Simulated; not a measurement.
# Zr3S2: energy landscapes, part 3 of 3

This session takes Zr3S2 and sets out to disturb the structure and relax it again.

DFT PBE, scalar-relativistic, plane waves, PAW. The steps go on from the part before.

### 9 Relaxation of the disturbed structure

Input file input.yaml:

```yaml
crystal:
  lattice:
    - [2.9318172055, 1.5897806544, 3.4727765294]
    - [-2.8941348198, 1.606756707, 3.4332765147]
    - [0.0335428857, -3.3502004012, 3.5268276835]
  atoms:
    - { symbol: Zr, position: [0.2068586488, 0.8767589786, 0.419334409] }
    - { symbol: Zr, position: [0.4963136759, 0.2525467573, 0.7754886788] }
    - { symbol: Zr, position: [0.7528771558, 0.4963296251, 0.2462832203] }
    - { symbol: S, position: [0.4265183184, 0.2798093744, 0.3483806175] }
    - { symbol: S, position: [0.6174322012, 0.5945552646, 0.7105130743] }
basis:
  ecutwfc: 420
kpoints:
  mp_grid: { grid: [6, 6, 6] }
hamiltonian:
  xc: pbe
scf:
  occupations: { method: gaussian, width: 0.15 }
output:
  forces: true
  stress: true
  eigenvalues: true
relax:
  adjacent_minimum: "off"
  f_tol: 0.01
  max_steps: 80
  cell: { stress_tol: 0.1 }
```

On the command line:

```bash
dft run input.yaml --threads 2 --pin off --max-ram 5120MiB --backend cpu --events-out ev --progress --plain --runs-dir out
```

Standard output:

```text
Warning: RAYON_NUM_THREADS=2 ignored (pool sized by the plan → 2); use --threads N
Engine: dft, x86_64-unknown-linux-gnu
Pseudopotentials: kind: paw
Pseudopotential: Zr, paw, valence charge 12, recommended cutoff 420 eV (normal), Zr.paw
Pseudopotential: S, paw, valence charge 6, recommended cutoff 420 eV (normal), S.paw
Functional definition: PBE
  parameter kappa = 0.804
  parameter beta = 0.06672455060314922
  exchange = pbe_x(kappa = kappa, mu = beta*pi^2/3)
  correlation = pbe_c(beta = beta)
Crystal: 5 atoms, lattice volume = 100.231 Å³
Basis set: ecut = 420 eV, 1943 PW (Γ), exchange–correlation on 72×64×72 points (8 copies of the dense FFT grid, shifted against one another)
Bands: 29, of which v1, the nominal top of the filled ones, is band 24 counted from 1 (23 counted from 0)
Symmetry: 1 space group operations
Space group: P1 (ITA 1), of the structure as read, at distance tolerance 4.6e-5 Å
k-points: 112 of 216 (time reversal used)
Non-local potential: Zr, projectors of the file, l = 0: 3, l = 1: 2, l = 2: 2, l = 3: 2
Non-local potential: S, projectors of the file, l = 0: 2, l = 1: 2, l = 2: 2
PAW form: soft (Blöchl's): semilocal exchange-correlation on the pseudo side does not see the compensation charge
PAW one-centre angular grid: Zr, 590 points (default); XC on 64 Gauss nodes
PAW one-centre angular grid: S, 110 points (default); XC on 64 Gauss nodes
Initial density: superposition of atomic densities (neutral atoms: chi_scale 0, normalization atom), corrected by the library's trained network
Initial wavefunctions: pseudopotential atomic-orbital guess
Functional: x = pbe(κ = 0.804, μ = 0.2195149727645171), c = pbe(β = 0.06672455060314922)
SCF iter   1: F=—  HF=-14348.653951 eV  |F-HF|=—  |Δ(HF+E_count)|=         —  Δρ=1.12e-2  dr2=1.36e-1  ethr=1.77e-3  ⟨swp⟩=5.3  Hψ=14440  notcnv=0
preconditioner: auto → Kerker (q_TF=auto, 2.413 Å⁻¹)  [metal: Δε(μ)=0.001 eV  Ē_g=6.670 eV  σ=0.150 eV  W_gap=0.00  n_scr=20 (ndim 8)  ℏωp=18.2 eV  f_vac=0.000  D(μ)=3.02/eV (n_scr^D=20)]
SCF iter   2: F=—  HF=-14348.625148 eV  |F-HF|=—  |Δ(HF+E_count)|=   2.88e-2  Δρ=6.26e-3  dr2=4.12e-2  ethr=2.84e-4  ⟨swp⟩=1.0  Hψ=4145  notcnv=0
SCF iter   3: F=—  HF=-14348.619837 eV  |F-HF|=—  |Δ(HF+E_count)|=   5.31e-3  Δρ=1.36e-3  dr2=3.40e-3  ethr=8.58e-5  ⟨swp⟩=2.6  Hψ=4567  notcnv=0
SCF iter   4: F=—  HF=-14348.619501 eV  |F-HF|=—  |Δ(HF+E_count)|=   3.36e-4  Δρ=4.33e-4  dr2=2.94e-4  ethr=7.09e-6  ⟨swp⟩=2.1  Hψ=3845  notcnv=0
SCF iter   5: F=—  HF=-14348.619491 eV  |F-HF|=—  |Δ(HF+E_count)|=   1.03e-5  Δρ=1.32e-4  dr2=3.86e-5  ethr=6.13e-7  ⟨swp⟩=2.1  Hψ=4394  notcnv=0
SCF iter   6: F=—  HF=-14348.619567 eV  |F-HF|=—  |Δ(HF+E_count)|=   7.55e-5  Δρ=5.89e-5  dr2=7.92e-6  ethr=8.05e-8  ⟨swp⟩=2.2  Hψ=4521  notcnv=0
SCF iter   7: F=—  HF=-14348.619566 eV  |F-HF|=—  |Δ(HF+E_count)|=   6.46e-7  Δρ=1.86e-5  dr2=6.19e-7  ethr=1.65e-8  ⟨swp⟩=2.2  Hψ=4227  notcnv=0
SCF iter   8: F=-14348.619566 eV  HF=-14348.619566 eV  |F-HF|=8.80e-9  |Δ(HF+E_count)|=   2.47e-8  Δρ=5.09e-6  dr2=4.51e-8  ethr=2.08e-10  ⟨swp⟩=5.8  Hψ=13759  notcnv=0
SCF 1 converged in 8 iterations: F = -14348.619566 eV  dr2 = 4.51e-8
relax step   1: F+E_penalty+E_count = -14348.61956595 eV  Δ(F+E_penalty+E_count) = +0.000e0 eV  max|allowed force component| = 2.144e1 eV/Å  Δτ_max = 0.0000 Å  P = +53.032 GPa  Ω = 100.231 Å³  (8 SCF iters, dr2 threshold 1.00e-7 eV, accepted)
Crystal: 5 atoms, lattice volume = 104.131 Å³
Basis set: ecut = 420 eV, 2015 PW (Γ), exchange–correlation on 72×64×72 points (8 copies of the dense FFT grid, shifted against one another)
Initial density: handed on by an earlier stage of this run
Initial wavefunctions: those handed on with the density
SCF iter   1: F=—  HF=-14358.675796 eV  |F-HF|=—  |Δ(HF+E_count)|=         —  Δρ=4.09e-2  dr2=4.42e0  ethr=3.10e-3  ⟨swp⟩=7.2  Hψ=15556  notcnv=0
preconditioner: auto → Kerker (q_TF=auto, 2.398 Å⁻¹)  [metal: Δε(μ)=0.002 eV  Ē_g=6.392 eV  σ=0.150 eV  W_gap=0.01  n_scr=20 (ndim 8)  ℏωp=17.8 eV  f_vac=0.000  D(μ)=3.81/eV (n_scr^D=24)]
SCF iter   2: F=—  HF=-14357.939434 eV  |F-HF|=—  |Δ(HF+E_count)|=   7.36e-1  Δρ=1.87e-2  dr2=7.52e-1  ethr=3.10e-3  ⟨swp⟩=2.1  Hψ=5595  notcnv=0
SCF iter   3: F=—  HF=-14357.749601 eV  |F-HF|=—  |Δ(HF+E_count)|=   1.90e-1  Δρ=6.72e-3  dr2=1.23e-1  ethr=1.57e-3  ⟨swp⟩=2.0  Hψ=4712  notcnv=0
SCF iter   4: F=—  HF=-14357.720258 eV  |F-HF|=—  |Δ(HF+E_count)|=   2.93e-2  Δρ=1.69e-3  dr2=4.52e-3  ethr=2.57e-4  ⟨swp⟩=2.0  Hψ=4391  notcnv=0
SCF iter   5: F=—  HF=-14357.719541 eV  |F-HF|=—  |Δ(HF+E_count)|=   7.17e-4  Δρ=5.74e-4  dr2=8.79e-4  ethr=9.43e-6  ⟨swp⟩=2.6  Hψ=4599  notcnv=0
SCF iter   6: F=—  HF=-14357.719429 eV  |F-HF|=—  |Δ(HF+E_count)|=   1.12e-4  Δρ=2.12e-4  dr2=9.69e-5  ethr=1.83e-6  ⟨swp⟩=2.0  Hψ=3736  notcnv=0
SCF iter   7: F=—  HF=-14357.719469 eV  |F-HF|=—  |Δ(HF+E_count)|=   3.94e-5  Δρ=5.56e-5  dr2=6.18e-6  ethr=2.02e-7  ⟨swp⟩=2.0  Hψ=3764  notcnv=0
SCF iter   8: F=-14357.719468 eV  HF=-14357.719468 eV  |F-HF|=8.53e-8  |Δ(HF+E_count)|=   6.47e-7  Δρ=1.38e-5  dr2=3.17e-7  ethr=1.04e-9  ⟨swp⟩=4.4  Hψ=15635  notcnv=0
SCF 2 converged in 8 iterations: F = -14357.719468 eV  dr2 = 3.17e-7
relax step   2: F+E_penalty+E_count = -14357.71946808 eV  Δ(F+E_penalty+E_count) = -9.100e0 eV  max|allowed force component| = 5.266e0 eV/Å  Δτ_max = 0.1949 Å  P = +13.265 GPa  Ω = 104.131 Å³  energy of the carried Pulay correction = -1.390e-3 eV  (8 SCF iters, dr2 threshold 5.00e-7 eV, accepted)
Crystal: 5 atoms, lattice volume = 102.641 Å³
Basis set: ecut = 420 eV, 1979 PW (Γ), exchange–correlation on 72×64×72 points (8 copies of the dense FFT grid, shifted against one another)
iter 1 solved again at ethr=1.40e-3 eV; its pass at ethr=3.10e-3 eV (dr2=6.70e-1 eV) is discarded
SCF iter   1: F=—  HF=-14359.896398 eV  |F-HF|=—  |Δ(HF+E_count)|=         —  Δρ=1.85e-2  dr2=6.75e-1  ethr=1.40e-3  ⟨swp⟩=1.0  Hψ=18667  notcnv=0
preconditioner: auto → Kerker (q_TF=auto, 2.404 Å⁻¹)  [metal: Δε(μ)=0.013 eV  Ē_g=6.490 eV  σ=0.150 eV  W_gap=0.05  n_scr=20 (ndim 8)  ℏωp=18.0 eV  f_vac=0.000  D(μ)=2.62/eV (n_scr^D=16)]
SCF iter   2: F=—  HF=-14359.776768 eV  |F-HF|=—  |Δ(HF+E_count)|=   1.20e-1  Δρ=1.04e-2  dr2=2.33e-1  ethr=1.40e-3  ⟨swp⟩=1.0  Hψ=3248  notcnv=0
SCF iter   3: F=—  HF=-14359.714415 eV  |F-HF|=—  |Δ(HF+E_count)|=   6.24e-2  Δρ=2.25e-3  dr2=1.35e-2  ethr=4.85e-4  ⟨swp⟩=2.0  Hψ=4872  notcnv=0
SCF iter   4: F=—  HF=-14359.712201 eV  |F-HF|=—  |Δ(HF+E_count)|=   2.21e-3  Δρ=8.97e-4  dr2=1.23e-3  ethr=2.81e-5  ⟨swp⟩=1.9  Hψ=3790  notcnv=0
SCF iter   5: F=—  HF=-14359.711955 eV  |F-HF|=—  |Δ(HF+E_count)|=   2.46e-4  Δρ=1.98e-4  dr2=7.32e-5  ethr=2.57e-6  ⟨swp⟩=2.6  Hψ=4464  notcnv=0
SCF iter   6: F=—  HF=-14359.711922 eV  |F-HF|=—  |Δ(HF+E_count)|=   3.27e-5  Δρ=6.76e-5  dr2=1.22e-5  ethr=1.53e-7  ⟨swp⟩=2.0  Hψ=3721  notcnv=0
SCF iter   7: F=—  HF=-14359.711921 eV  |F-HF|=—  |Δ(HF+E_count)|=   1.74e-6  Δρ=3.42e-5  dr2=3.11e-6  ethr=2.54e-8  ⟨swp⟩=2.0  Hψ=4276  notcnv=0
SCF iter   8: F=-14359.711920 eV  HF=-14359.711920 eV  |F-HF|=1.36e-7  |Δ(HF+E_count)|=   4.38e-7  Δρ=1.01e-5  dr2=2.23e-7  ethr=1.04e-9  ⟨swp⟩=3.6  Hψ=12193  notcnv=0
SCF 3 converged in 8 iterations: F = -14359.711920 eV  dr2 = 2.23e-7
relax step   3: F+E_penalty+E_count = -14359.71192001 eV  Δ(F+E_penalty+E_count) = -1.992e0 eV  max|allowed force component| = 3.119e0 eV/Å  Δτ_max = 0.1983 Å  P = +5.251 GPa  Ω = 102.641 Å³  energy of the carried Pulay correction = -8.650e-4 eV  (8 SCF iters, dr2 threshold 5.00e-7 eV, accepted)
[... 12 lines left out ...]
relax step   4: F+E_penalty+E_count = -14360.89032783 eV  Δ(F+E_penalty+E_count) = -1.178e0 eV  max|allowed force component| = 1.101e0 eV/Å  Δτ_max = 0.1949 Å  P = +2.542 GPa  Ω = 99.883 Å³  energy of the carried Pulay correction = +1.266e-4 eV  (8 SCF iters, dr2 threshold 5.00e-7 eV, accepted)
[... 11 lines left out ...]
relax step   5: F+E_penalty+E_count = -14361.10410458 eV  Δ(F+E_penalty+E_count) = -2.138e-1 eV  max|allowed force component| = 4.029e-2 eV/Å  Δτ_max = 0.0940 Å  P = -0.057 GPa  Ω = 101.157 Å³  energy of the carried Pulay correction = -3.348e-4 eV  (7 SCF iters, dr2 threshold 5.00e-7 eV, accepted)
[... 10 lines left out ...]
relax step   6: F+E_penalty+E_count = -14361.10638131 eV  Δ(F+E_penalty+E_count) = -2.277e-3 eV  max|allowed force component| = 2.513e-2 eV/Å  Δτ_max = 0.0059 Å  P = +0.001 GPa  Ω = 101.084 Å³  energy of the carried Pulay correction = -3.085e-4 eV  (5 SCF iters, dr2 threshold 5.00e-7 eV, accepted)
[... 9 lines left out ...]
relax step   7: F+E_penalty+E_count = -14361.10650909 eV  Δ(F+E_penalty+E_count) = -1.278e-4 eV  max|allowed force component| = 1.039e-2 eV/Å  Δτ_max = 0.0049 Å  P = +0.005 GPa  Ω = 101.042 Å³  energy of the carried Pulay correction = -2.936e-4 eV  (5 SCF iters, dr2 threshold 3.95e-8 eV, accepted)
[... 9 lines left out ...]
relax step   8: F+E_penalty+E_count = -14361.10652741 eV  Δ(F+E_penalty+E_count) = -1.832e-5 eV  max|allowed force component| = 2.042e-4 eV/Å  Δτ_max = 0.0014 Å  P = +0.000 GPa  Ω = 101.059 Å³  energy of the carried Pulay correction = -2.996e-4 eV  (5 SCF iters, dr2 threshold 6.75e-9 eV, accepted)
Basis set: ecut = 420 eV, 1949 PW (Γ), exchange–correlation on 72×72×72 points (8 copies of the dense FFT grid, shifted against one another)
Initial wavefunctions: pseudopotential atomic-orbital guess (no wavefunctions were taken with the density)
iter 1 solved again at ethr=3.45e-8 eV; its pass at ethr=3.10e-3 eV (dr2=1.66e-5 eV) is discarded
SCF iter   1: F=—  HF=-14361.106746 eV  |F-HF|=—  |Δ(HF+E_count)|=         —  Δρ=3.40e-5  dr2=1.03e-7  ethr=3.45e-8  ⟨swp⟩=3.4  Hψ=23534  notcnv=0
preconditioner: auto → Kerker (q_TF=auto, 2.410 Å⁻¹)  [metal: Δε(μ)=0.034 eV  Ē_g=6.569 eV  σ=0.150 eV  W_gap=0.13  n_scr=20 (ndim 8)  ℏωp=18.1 eV  f_vac=0.000  D(μ)=2.37/eV (n_scr^D=14)]
SCF iter   2: F=—  HF=-14361.106700 eV  |F-HF|=—  |Δ(HF+E_count)|=   4.67e-5  Δρ=1.77e-5  dr2=2.84e-8  ethr=2.14e-10  ⟨swp⟩=3.0  Hψ=6066  notcnv=0
SCF iter   3: F=—  HF=-14361.106700 eV  |F-HF|=—  |Δ(HF+E_count)|=   4.96e-7  Δρ=9.07e-7  dr2=6.25e-10  ethr=5.91e-11  ⟨swp⟩=2.2  Hψ=5636  notcnv=0
SCF iter   4: F=-14361.106700 eV  HF=-14361.106700 eV  |F-HF|=4.55e-11  |Δ(HF+E_count)|=  1.26e-10  Δρ=2.86e-7  dr2=1.30e-10  ethr=1.00e-12  ⟨swp⟩=4.7  Hψ=12656  notcnv=0
SCF 9 converged in 4 iterations: F = -14361.106700 eV  dr2 = 1.30e-10
relax step   9: F+E_penalty+E_count = -14361.10670024 eV  Δ(F+E_penalty+E_count) = -1.728e-4 eV  max|allowed force component| = 2.343e-4 eV/Å  Δτ_max = 0.0000 Å  P = -0.035 GPa  Ω = 101.059 Å³  stress off target by 3.81e-2 GPa  SCF on the basis re-selected at this cell (its energy is not comparable with the rows above)  (4 SCF iters)
basis re-selected at this cell: Δ(F+E_penalty+E_count) = -1.728e-4 eV, ΔP = -0.035 GPa vs the last step (what re-selecting the basis moved, of the pressure what is left beyond the Pulay correction that the steps carried, after the strain that the cell walked since its last selection, with what the two solves' SCF thresholds leave and, on support functions, any second-order correction that the steps lacked; it is no measure of the basis error at this ecutwfc). The dense FFT grid was sized anew with the basis: this SCF ran on 36×36×36 points, the steps before it on 36×32×36, so part of this shift can come from that change (see relax.cell in the input reference). This SCF's stress stands 3.81e-2 GPa from its target on what of the cell is left free (relax.cell.stress_tol is 1.00e-1 GPa) and its largest allowed force component is 2.34e-4 eV/Å (relax.f_tol is 1.00e-2 eV/Å): within both
SCF converged after 4 iterations
Free energy (F): -14361.106700 eV
Harris-Foulkes:  -14361.106700 eV  (|F-HF|=4.55e-11)
Internal energy: -14361.080073 eV  (E = F + TS)
E sigma→0 (E₀):  -14361.093387 eV
Entropy (-TS):   -0.026627 eV (-5.325 meV/atom)
Fermi energy:    12.887554 eV
--- Per-component energies (eV) ---
  E_band       = -290.246662
  E_kinetic    = 1220.421362
  E_local      = -2247.844300  (includes V_loc(G=0)·N_el)
  E_nonlocal   = 295.369522
  E_hartree    = 722.671102
  E_xc         = -682.653146
  E_vxc        = -752.588066  (∫ρ·V_xc dr)
  E_paw        = -10062.785134  (= ΣΔE_a)
  E_vpaw       = -250.947292  (= ΣTr[D̂ρ^β])
  E_aug_tail   = 0.000078  (compensation charges beyond the density's cutoff)
  E_ewald      = -3606.259557
  E_smearing   = -0.026627  (= −TS)
  E_closure    = -0.000000  (closes the sum)
  Σ components = -14361.106700   (vs F -14361.106700, Δ=0.00e0)
--- Forces (eV/Å), atoms counted from 1 ---
  atom   1  Zr    -0.00002373     0.00000084    -0.00022609
  atom   2  Zr    -0.00002972    -0.00002902     0.00013424
  atom   3  Zr    -0.00011854    -0.00023436     0.00004139
  atom   4  S      0.00013109     0.00023100    -0.00011543
  atom   5  S      0.00004034     0.00003113     0.00016543
  max |Σ_I F_I| component: 5.55e-7 eV/Å
--- Stress (GPa, compression-positive) ---
       -0.037964       0.000456      -0.000185
        0.000456      -0.033468       0.003058
       -0.000185       0.003058      -0.032617
  P = ⅓ Tr σ = -0.0347 GPa (-0.347 kbar)
--- Band table (eV; the first three rows and the last of 112) ---
  k-point 0: bands = ["-36.2060", "-36.1252", "-36.1251", "-14.3755", "-14.3755", "-14.3704", "-14.3600", "-14.2983", "-14.2982", "-14.2253", "-13.9614", "-13.9613", "-2.1254", "-0.9073", "6.9268", "6.9271", "7.2539", "8.6139", "8.8005", "8.8007", "10.2799", "11.0578", "12.9898", "12.9899", "13.5835", "13.5844", "14.9022", "15.6541", "15.6542"]
  k-point 1: bands = ["-36.2002", "-36.1312", "-36.1248", "-14.4313", "-14.4173", "-14.3892", "-14.3277", "-14.2687", "-14.2288", "-14.1933", "-14.0106", "-13.9718", "-2.0069", "-0.9412", "6.7958", "7.0820", "7.3249", "8.3153", "8.6138", "8.8919", "10.5848", "11.3355", "12.7213", "12.8646", "13.2300", "13.8090", "14.4932", "15.3652", "15.7332"]
  k-point 2: bands = ["-36.1846", "-36.1447", "-36.1268", "-14.4644", "-14.4533", "-14.3919", "-14.3028", "-14.2619", "-14.1712", "-14.1234", "-14.0927", "-14.0022", "-1.7151", "-1.0615", "6.9145", "7.0202", "7.3231", "7.9801", "8.3691", "9.0341", "11.1512", "11.7378", "12.3733", "12.4676", "12.8400", "13.9864", "14.2841", "14.8534", "15.6210"]
  k-point 111: bands = ["-36.1859", "-36.1342", "-36.1341", "-14.6331", "-14.4119", "-14.3382", "-14.3381", "-14.3168", "-14.2230", "-14.2229", "-13.9381", "-13.9380", "-1.0170", "-0.8003", "5.8312", "7.0719", "7.0721", "7.8986", "8.5548", "8.5550", "12.1038", "12.5022", "12.7099", "12.7101", "13.2197", "13.2201", "13.9695", "13.9701", "15.0955"]
--- Relaxed structure (8 steps of the walk, 8 accepted, 1 SCFs on fresh bases) ---
  F+E_penalty+E_count = -14361.10670024 eV   max|allowed force component| = 2.343e-4 eV/Å   (the final SCF, on the basis selected at the relaxed cell)
  cell:  # Å, volume = 101.0592 Å³
    - [2.894602800883957, 1.6709726017409616, 3.482012556344852]
    - [-2.8946081874429606, 1.6710328785139834, 3.4819614376997357]
    - [4.885048642894879e-5, -3.3422764775966205, 3.4821710210342207]
  atoms:
    - { symbol: Zr, position: [0.16188999089736938, 0.8381140640050937, 0.5000071831067224] }
    - { symbol: Zr, position: [0.49998502474253026, 0.16187313471260173, 0.8381228531331211] }
    - { symbol: Zr, position: [0.8381324352449419, 0.5000097642765808, 0.16186682359056553] }
    - { symbol: S, position: [0.3348760814366136, 0.33488544067117626, 0.3348877644677674] }
    - { symbol: S, position: [0.6651164677785456, 0.6651175963345481, 0.6651153756018242] }
```

Wall time 54 s (2 threads of AMD EPYC 9R45 (Zen 5), shared host); peak memory 0.61 GiB.

The steps of the relaxation:

| step | E - E(step 1) (eV/cell) | largest force component (eV/Å) | pressure (GPa) | volume (Å³) |
| --- | --- | --- | --- | --- |
| 1 | 0.0000 | 21.4372 | 53.03 | 100.23 |
| 2 | -9.0999 | 5.2661 | 13.26 | 104.13 |
| 3 | -11.0924 | 3.1186 | 5.25 | 102.64 |
| 4 | -12.2708 | 1.1014 | 2.54 | 99.88 |
| 5 | -12.4845 | 0.0403 | -0.06 | 101.16 |
| 6 | -12.4868 | 0.0251 | 0.00 | 101.08 |
| 7 | -12.4869 | 0.0104 | 0.01 | 101.04 |
| 8 | -12.4870 | 0.0002 | 0.00 | 101.06 |
| 9 | -12.4871 | 0.0002 | -0.03 | 101.06 |

Step 1 is the start. Step 9 repeats the geometry before it on a plane-wave basis chosen anew for that cell, so its energy need not be comparable with the rows above.

|  | before | after | change |
| --- | --- | --- | --- |
| a (Å) | 4.815 | 4.827 | +0.2 % |
| b (Å) | 4.769 | 4.827 | +1.2 % |
| c (Å) | 4.865 | 4.827 | -0.8 % |
| α (°) | 73.40 | 73.70 | +0.4 % |
| β (°) | 72.56 | 73.70 | +1.6 % |
| γ (°) | 74.87 | 73.70 | -1.6 % |
| volume (Å³/atom) | 20.05 | 20.21 | +0.8 % |
| shortest distance (Å) | 1.787 | 2.600 | +45.5 % |
| space group (0.01 Å) | P1 | R32 | changed |

### 10 Results

What follows sums up all 3 parts. Changes of volume or cell count from the first structure of part 1.

| quantity | value |
| --- | --- |
| cost of the disturbance (test of stability by relaxation, step 4) | 303.5 meV/atom |
| end of the relaxation, from the reference (test of stability by relaxation, step 4) | -0.0 meV/atom |
| final space group (test of stability by relaxation, step 4) | R32 (tolerance 0.05 Å; reference R32) |
| volume change (test of stability by relaxation, step 4) | -0.03 % |
| cost of the disturbance (symmetry broken, then relaxed, step 7) | 2497.4 meV/atom |
| end of the relaxation, from the reference (symmetry broken, then relaxed, step 7) | -0.0 meV/atom |
| final space group (symmetry broken, then relaxed, step 7) | R32 (tolerance 0.05 Å; reference R32) |
| volume change (symmetry broken, then relaxed, step 7) | -0.00 % |
| step 3, run with occupations.method cold, occupations.width 0.3 (against step 2) | -0.2 meV/atom |

**Reading.** Test of stability by relaxation, step 4: the relaxation returns to the undisturbed structure, within 1.5 meV/atom: a sign of a true local minimum against this disturbance. Symmetry broken, then relaxed, step 7: the relaxation returns to the undisturbed structure, within 1.5 meV/atom: a sign of a true local minimum against this disturbance. Where forces pass 15 eV/Å atoms stand far too close, the PAW spheres overlap strongly and those numbers are rough.
